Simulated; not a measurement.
# C4HF5: one molecule under many settings, part 2 of 2

Gaussian basis; the settings change from run to run. The steps go on from the part before.

## Step 7: HSE06/6-31G

Set apart from the defaults: atoms shaken by 0.08 Å, a grid of angular degree 11, finite nuclei.

in.yaml

```yaml
crystal:
  periodic: [false, false, false]
  atoms:
    - {symbol: F, position_ang: [-1.986594, -0.581625, 2.089238]}
    - {symbol: C, position_ang: [-1.573864, -0.005827, 1.262910]}
    - {symbol: F, position_ang: [-2.046790, 1.177102, 0.975308]}
    - {symbol: C, position_ang: [-0.279504, -0.392496, 0.459151]}
    - {symbol: C, position_ang: [0.340404, 0.459344, -0.663621]}
    - {symbol: F, position_ang: [0.015863, 1.437740, -0.773186]}
    - {symbol: C, position_ang: [1.578709, 0.030627, -1.153429]}
    - {symbol: F, position_ang: [2.051091, -1.301313, -0.836310]}
    - {symbol: F, position_ang: [2.100488, 0.595178, -1.942819]}
    - {symbol: H, position_ang: [0.086232, -1.359328, 0.823859]}
basis:
  gaussian: {orbitals: 6-31G, final_grid: {core_spheres: 5, valence_spheres: 4, degree: 11}, nuclear_model: gaussian}
hamiltonian: {xc: {name: HSE06}}
output: {forces: true}
```

Run with:

```
dft run in.yaml --threads 4 --pin off --events-out ev --progress --plain --max-ram 11315MiB
```

The log of the run, cut to the lines that bear on the results:

```text
Functional definition: HSE06
  name "HSE06"
  cite "Heyd, Scuseria & Ernzerhof, J. Chem. Phys. 118, 8207 (2003) doi:10.1063/1.1564060"
  cite "Krukau, Vydrov, Izmaylov & Scuseria, J. Chem. Phys. 125, 224106 (2006) doi:10.1063/1.2404663"
  cite "Heyd & Scuseria, J. Chem. Phys. 120, 7274 (2004) doi:10.1063/1.1668634"
  cite "Ernzerhof & Perdew, J. Chem. Phys. 109, 3313 (1998) doi:10.1063/1.476928"
  cite "Perdew, Burke & Ernzerhof, Phys. Rev. Lett. 77, 3865 (1996) doi:10.1103/PhysRevLett.77.3865"
  parent pbe
[...]
  # The whole range is PBE's own exchange, as in plane waves. The composition of these papers is wPBEh.
[...]
917 factors; integrals over basis functions are off by at most 2.1e-4 eV
98 factors; integrals over basis functions are off by at most 2.0e-7 eV
[...]
Atom 0 at    -1.986594    -0.581625     2.089238 Å, force   -10.077550   -12.825099    18.775549 eV/Å
Atom 1 at    -1.573864    -0.005827     1.262910 Å, force    18.034705     8.721764   -22.405530 eV/Å
Atom 2 at    -2.046790     1.177102     0.975308 Å, force    -2.287394     3.281779    -0.237675 eV/Å
Atom 3 at    -0.279504    -0.392496     0.459151 Å, force    -4.780310     1.228701     2.584246 eV/Å
Atom 4 at     0.340404     0.459344    -0.663621 Å, force    13.014447   -38.361720     7.464862 eV/Å
Atom 5 at     0.015863     1.437740    -0.773186 Å, force   -12.675093    36.840267    -5.093990 eV/Å
Atom 6 at     1.578709     0.030627    -1.153429 Å, force   -13.289661   -12.548867    17.247873 eV/Å
Atom 7 at     2.051091    -1.301313    -0.836310 Å, force    -0.421652     1.646990    -0.626722 eV/Å
Atom 8 at     2.100488     0.595178    -1.942819 Å, force    12.410360    11.569807   -17.135817 eV/Å
Atom 9 at     0.086232    -1.359328     0.823859 Å, force     0.072150     0.446378    -0.572796 eV/Å
Dipole moment:    -0.232428     0.120331     0.114775 e Å
```

It took 0.6 s on 4 threads of Intel Xeon 6975P-C, shared host.

Largest force 41.191 eV/Å, dipole 1.37 D.

## Step 8: r2SCAN50/ANO-RCC-VTZP

Options: density fitting with cc-pVTZ-jkfit, finite nuclei, D4 dispersion, high accuracy.

in.yaml

```yaml
crystal:
  periodic: [false, false, false]
  atoms:
    - {symbol: F, position_ang: [-2.028768, -0.729525, 2.039627]}
    - {symbol: C, position_ang: [-1.431875, 0.004988, 1.130995]}
    - {symbol: F, position_ang: [-2.073150, 1.130249, 0.964243]}
    - {symbol: C, position_ang: [-0.333445, -0.381827, 0.496965]}
    - {symbol: C, position_ang: [0.371321, 0.370227, -0.506179]}
    - {symbol: F, position_ang: [-0.095451, 1.574950, -0.845498]}
    - {symbol: C, position_ang: [1.469373, -0.059856, -1.124470]}
    - {symbol: F, position_ang: [2.026077, -1.224265, -0.880805]}
    - {symbol: F, position_ang: [2.117721, 0.615432, -2.036101]}
    - {symbol: H, position_ang: [0.061198, -1.351674, 0.764226]}
basis:
  gaussian: {orbitals: ANO-RCC-VTZP, fitting: {mean_field: cc-pVTZ-jkfit}, nuclear_model: gaussian}
hamiltonian: {xc: {name: r2SCAN50}, dispersion: d4}
accuracy: high
```

Launched as before.

The log of the run, cut to the lines that bear on the results:

```text
Functional definition: r2SCAN50
  name "r2SCAN50"
  cite "Bursch, Neugebauer, Ehlert & Grimme, J. Chem. Phys. 156, 134105 (2022) doi:10.1063/5.0086040"
  cite "Furness, Kaplan, Ning, Perdew & Sun, J. Phys. Chem. Lett. 11, 8208 (2020) doi:10.1021/acs.jpclett.0c02405"
  cite "Furness, Kaplan, Ning, Perdew & Sun, J. Phys. Chem. Lett. 11, 9248 (2020) doi:10.1021/acs.jpclett.0c03077"
  parent r2scan
[...]
741 factors; integrals over basis functions are off by at most 3.9e-1 eV
[...]
mean field -17755.63332063 eV, -652.5074893328 hartree, gradient 6.0e-8 eV, S^2 0.000000; 0 other end points of the search recorded, 0 dependent functions left out
reference -17755.63332194 eV, -652.5074893807 hartree; 35, 35 occupied and 249, 249 virtual orbitals, 741 factors
Total energy: -17755.70300190 eV, -652.5100500720 hartree
Relativity: scalar
```

It took 10 s on 4 threads of Intel Xeon 6975P-C, shared host; peak memory 0.79 GiB.

## Step 9: B97/def2-TZVP

This run has coordinates scaled by 0.96, finite nuclei.

in.yaml

```yaml
crystal:
  periodic: [false, false, false]
  atoms:
    - {symbol: F, position_ang: [-1.947617, -0.700344, 1.958041]}
    - {symbol: C, position_ang: [-1.374600, 0.004788, 1.085756]}
    - {symbol: F, position_ang: [-1.990224, 1.085039, 0.925673]}
    - {symbol: C, position_ang: [-0.320107, -0.366554, 0.477086]}
    - {symbol: C, position_ang: [0.356469, 0.355418, -0.485931]}
    - {symbol: F, position_ang: [-0.091633, 1.511952, -0.811678]}
    - {symbol: C, position_ang: [1.410598, -0.057462, -1.079492]}
    - {symbol: F, position_ang: [1.945034, -1.175294, -0.845573]}
    - {symbol: F, position_ang: [2.033012, 0.590815, -1.954657]}
    - {symbol: H, position_ang: [0.058750, -1.297607, 0.733657]}
basis:
  gaussian: {orbitals: def2-TZVP, nuclear_model: gaussian}
hamiltonian: {xc: {name: B97}}
```

The command is unchanged.

The log of the run, cut to the lines that bear on the results:

```text
Functional definition: B97
  name "B97"
  cite "Becke, J. Chem. Phys. 107, 8554 (1997) doi:10.1063/1.475007"
[...]
      + integral(e_c_pw_opposite_spin*poly(b97_u_opposite, cos0, cos1, cos2))
1544 factors; their error is unknown
[...]
mean field -17747.23047032 eV, -652.1986902794 hartree, gradient 7.9e-5 eV, S^2 0.000000; 0 other end points of the search recorded, 0 dependent functions left out
reference -17747.23048931 eV, -652.1986909774 hartree; 35, 35 occupied and 250, 250 virtual orbitals, 1544 factors
Total energy: -17747.23048931 eV, -652.1986909774 hartree
```

Run time: 3.5 s. Hardware: 4 threads of Intel Xeon 6975P-C, shared host; peak memory 0.71 GiB.

## Step 10: r2SCAN50/x2c-TZVPPall

in.yaml

```yaml
crystal:
  periodic: [false, false, false]
  atoms:
    - {symbol: F, position_ang: [-2.028768, -0.729525, 2.039627]}
    - {symbol: C, position_ang: [-1.431875, 0.004988, 1.130995]}
    - {symbol: F, position_ang: [-2.073150, 1.130249, 0.964243]}
    - {symbol: C, position_ang: [-0.333445, -0.381827, 0.496965]}
    - {symbol: C, position_ang: [0.371321, 0.370227, -0.506179]}
    - {symbol: F, position_ang: [-0.095451, 1.574950, -0.845498]}
    - {symbol: C, position_ang: [1.469373, -0.059856, -1.124470]}
    - {symbol: F, position_ang: [2.026077, -1.224265, -0.880805]}
    - {symbol: F, position_ang: [2.117721, 0.615432, -2.036101]}
    - {symbol: H, position_ang: [0.061198, -1.351674, 0.764226]}
basis:
  gaussian: {orbitals: x2c-TZVPPall}
hamiltonian: {xc: {name: r2SCAN50}}
output: {forces: true}
```

The command is unchanged.

The log of the run, cut to the lines that bear on the results:

```text
Functional definition: r2SCAN50
  name "r2SCAN50"
  cite "Bursch, Neugebauer, Ehlert & Grimme, J. Chem. Phys. 156, 134105 (2022) doi:10.1063/5.0086040"
  cite "Furness, Kaplan, Ning, Perdew & Sun, J. Phys. Chem. Lett. 11, 8208 (2020) doi:10.1021/acs.jpclett.0c02405"
  cite "Furness, Kaplan, Ning, Perdew & Sun, J. Phys. Chem. Lett. 11, 9248 (2020) doi:10.1021/acs.jpclett.0c03077"
  parent r2scan
[...]
1818 factors; their error is unknown
[...]
mean field -17755.05830618 eV, -652.4863579415 hartree, gradient 7.1e-5 eV, S^2 0.000000; 0 other end points of the search recorded, 0 dependent functions left out
[...]
reference -17755.05831101 eV, -652.4863581190 hartree; 35, 35 occupied and 258, 258 virtual orbitals, 1818 factors
Total energy: -17755.05831101 eV, -652.4863581190 hartree
Relativity: scalar
Atom 0 at    -2.028768    -0.729525     2.039627 Å, force     0.405894     0.569470    -0.659672 eV/Å
Atom 1 at    -1.431875     0.004988     1.130995 Å, force    -0.013951     0.024829    -0.003448 eV/Å
Atom 2 at    -2.073150     1.130249     0.964243 Å, force     0.446189    -0.835166     0.148338 eV/Å
Atom 3 at    -0.333445    -0.381827     0.496965 Å, force    -0.508324     0.023872     0.384716 eV/Å
Atom 4 at     0.371321     0.370227    -0.506179 Å, force     0.461919     0.258489    -0.519705 eV/Å
Atom 5 at    -0.095451     1.574950    -0.845498 Å, force     0.275784    -0.739367     0.215741 eV/Å
Atom 6 at     1.469373    -0.059856    -1.124470 Å, force    -0.109411     0.067667     0.048738 eV/Å
Atom 7 at     2.026077    -1.224265    -0.880805 Å, force    -0.373628     0.826703    -0.189597 eV/Å
Atom 8 at     2.117721     0.615432    -2.036101 Å, force    -0.438873    -0.517018     0.651888 eV/Å
Atom 9 at     0.061198    -1.351674     0.764226 Å, force    -0.145600     0.320521    -0.076999 eV/Å
Dipole moment:     0.049937    -0.247679     0.107867 e Å
```

Run time: 4.9 s. Hardware: 4 threads of Intel Xeon 6975P-C, shared host; peak memory 1.1 GiB.

Largest force 0.961 eV/Å, dipole 1.32 D.

## Step 11: The runs in one table

| level | charge | multiplicity | geometry | functions | energy (eV) | time |
| --- | --- | --- | --- | --- | --- | --- |
| B2GP-PLYP/def2-TZVPP | 0 | 1 | relaxed | 293 | -17740.414 | 14 s |
| RPBE/STO-3G | 0 | 1 | relaxed | 46 | -17497.939 | 0.5 s |
| HSE06/6-31G* | 1 | 2 | relaxed | 137 | -17719.373 | 1.9 s |
| SPW92/ANO-RCC-VTZP | 0 | 1 | shaken | 284 | -17644.323 | 55 s |
| LC-wPBE/6-31G* | 0 | 1 | shaken | 137 | -17735.196 | 0.8 s |
| HSE06/6-31G | 0 | 1 | shaken | 83 | -17712.068 | 0.6 s |
| r2SCAN50/ANO-RCC-VTZP | 0 | 1 | relaxed | 284 | -17755.703 | 10 s |
| B97/def2-TZVP | 0 | 1 | scaled | 285 | -17747.230 | 3.5 s |
| r2SCAN50/x2c-TZVPPall | 0 | 1 | relaxed | 293 | -17755.058 | 4.9 s |

## Step 12: Results

What follows sums up all 2 parts.

| quantity | value |
| --- | --- |
| runs | 9 |
| quickest | RPBE/STO-3G, 0.5 s |
| slowest | SPW92/ANO-RCC-VTZP, 55 s |
| spread of total energies, same state and geometry | 257.8 eV |
| dipole, same state and geometry | 0.42 to 1.32 D |

**Reading.** SPW92/ANO-RCC-VTZP took 109 times as long as RPBE/STO-3G. The jobs differ in tasks and options as well as level. The totals spread over 258 eV; they can't be compared across methods or bases. At the PBE0-D4/def2-TZVP geometry and in the same state, the sound runs without point charges leave forces up to 4.98 eV/Å (RPBE/STO-3G), against 41.2 eV/Å where the atoms were moved. At that geometry and state the dipole changes by 215 % between the lowest and highest value.
